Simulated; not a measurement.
# Sr2Mg (P-62m): frozen displacement of one atom, by script

A script is to give a frozen displacement of one atom; the system is Sr2Mg (P-62m).

Program: the Python package of the program. Level of theory: DFT LDA, plane waves, PAW. These are calculated values, not measurements.

## Step 1: Starting point

It takes space group P-62m (No. 189, hexagonal). The conventional cell has a = 6.876 Å, b = 6.876 Å, c = 6.291 Å, α = 90.00°, β = 90.00°, γ = 120.00°. Around Sr (site symmetry m2m) lie 8 Sr at 3.85 to 4.22 Å and 4 Mg at 3.85 Å. Sr (site symmetry -62m) has 6 Mg at 3.97 Å and 6 Sr at 3.98 Å as nearest neighbours. Mg (site symmetry -6) has 9 Sr at 3.85 to 3.97 Å and 3 Mg at 3.97 Å as nearest neighbours.

The script holds or builds the structure itself.

## Step 2: Script

Input file run_push.py:

```python
# -*- coding: utf-8 -*-
"""Frozen displacement of one atom in Sr2Mg."""

import warnings

import dft as az
import numpy as np
from pymatgen.core import Lattice, Structure
from pymatgen.io.ase import AseAtomsAdaptor

warnings.simplefilter("ignore", az.DeckWarning)

pmg_structure = Structure(
    Lattice([[6.87622292, 0.0, 0.0], [-3.43811146, 5.95498373, 0.0], [0.0, 0.0, 6.291383]]),
    ["Sr", "Sr", "Sr", "Sr", "Mg", "Mg"],
    [
        [0.6454135, 0.0, 0.5],
        [0.3545865, 0.3545865, 0.5],
        [0.0, 0.6454135, 0.5],
        [0.0, 0.0, 0.0],
        [2 / 3, 1 / 3, 0.0],
        [1 / 3, 2 / 3, 0.0],
    ],
)
xtal = az.Crystal.from_ase(AseAtomsAdaptor.get_atoms(pmg_structure))

inverse = np.linalg.inv(np.array(xtal.lattice.vectors))
home = np.array(xtal.sites[2].position)
values = np.linspace(-0.02, 0.02, 5)
energies, pulls = [], []
for shift in values:
    moved = xtal.move(2, to=home + shift * inverse[1])
    calculation = (
        moved.calculation()
        .functional("LDA")
        .pseudopotentials("paw")
        .kpoints(4)
        .occupations("Fermi-Dirac")
        .forces()
    )
    rep = calculation.run(threads=1).report
    energies.append(rep["free_energy_ev"])
    pulls.append(rep["forces_ev_ang"][2][1])

# the force is minus the slope of the free energy
print("shift (A)   dE (eV)   force along y (eV/A)")
for shift, e, f in zip(values, energies, pulls):
    print(f"{shift:8.3f} {e - energies[2]:10.5f} {f:12.4f}")
print(f"stiffness from energies {2 * np.polyfit(values, energies, 2)[0]:.3f}, from forces {-np.polyfit(values, pulls, 1)[0]:.3f} eV/A^2")
```

## Step 3: What the engine is handed

The engine receives this input (first run):

```yaml
crystal:
  lattice:
    - [6.87622292, 0.0, 0.0]
    - [-3.43811146, 5.95498373, 0.0]
    - [0.0, 0.0, 6.291383]
  atoms:
    - { symbol: Sr, position: [0.6454135, 0.0, 0.5] }
    - { symbol: Sr, position: [0.3545865, 0.3545865, 0.5] }
    - { symbol: Sr, position: [-0.0016792657131239727, 0.6420549685737521, 0.5] }
    - { symbol: Sr, position: [0.0, 0.0, 0.0] }
    - { symbol: Mg, position: [0.6666666666666666, 0.3333333333333333, 0.0] }
    - { symbol: Mg, position: [0.33333333333333337, 0.6666666666666666, 0.0] }
kpoints:
  mp_grid:
    grid: [4, 4, 4]
hamiltonian:
  xc: lda
  pseudopotentials:
    kind: paw
scf:
  occupations:
    method: fermi_dirac
output:
  forces: true
```

## Step 4: The run

Run with:

```console
> python run_push.py
```

Log:

```text
shift (A)   dE (eV)   force along y (eV/A)
  -0.020    0.00080       0.0622
  -0.010    0.00029       0.0399
   0.000    0.00000       0.0176
   0.010   -0.00007      -0.0046
   0.020    0.00009      -0.0268
stiffness from energies 2.225, from forces 2.225 eV/A^2
```

Wall time 73 s (1 thread of Arm Neoverse V2, shared host); peak memory 0.59 GiB.

## Step 5: Inputs of later runs

The engine's inputs for some of the other runs:

Run 2, against run 1:

```diff
@@ -9 +9 @@
-    - { symbol: Sr, position: [-0.0016792657131239727, 0.6420549685737521, 0.5] }
+    - { symbol: Sr, position: [-0.0008396328565619954, 0.643734234286876, 0.5] }
```

Run 3, against run 1:

```diff
@@ -9 +9 @@
-    - { symbol: Sr, position: [-0.0016792657131239727, 0.6420549685737521, 0.5] }
+    - { symbol: Sr, position: [-1.8015158735837686e-17, 0.6454135, 0.5] }
```

Run 5, against run 1:

```diff
@@ -9 +9 @@
-    - { symbol: Sr, position: [-0.0016792657131239727, 0.6420549685737521, 0.5] }
+    - { symbol: Sr, position: [0.0016792657131239367, 0.6487720314262478, 0.5] }
```

## Step 6: The engine's runs

From the records of these 5 runs:

```
run  shift of atom 3 from run 1 (Å)  energy from run 4 (meV/atom)  SCF cycles  CPU time (s)
  1                           0.000                          0.14           7            16
  2                           0.010                          0.06           7            16
  3                           0.020                          0.01           7           6.4
  4                           0.030                          0.00           7            16
  5                           0.040                          0.03           7            16
```

Energies are free energies F = E - TS of the smeared occupations. 

## Step 7: Summary of results

| quantity | value |
| --- | --- |
| runs compared | 5 |
| range of energy | 0.14 meV/atom |
| lowest point, shift of atom 3 from run 1 (Å) | 0.030 |

**Reading.** The curvature of the energy gives 2.225 eV/Å² and the slope of the force 2.225 eV/Å², a positive curvature. Reading the output:
- The mesh is modest for a metal, so energies can be off by several to tens of meV an atom and pressures by half a GPa or more; differences at equal mesh fare better.
- In a metal a curvature from energy changes of a few meV or less hangs on mesh and smearing, in size and even in sign.
- The structure comes from a database of computed cells and needn't be a stable or known phase.
- All periodic images of the atom move with it, so the curvature is one diagonal element of the zone-centre force constants and no normal mode; a positive value doesn't exclude soft modes in which several atoms move.
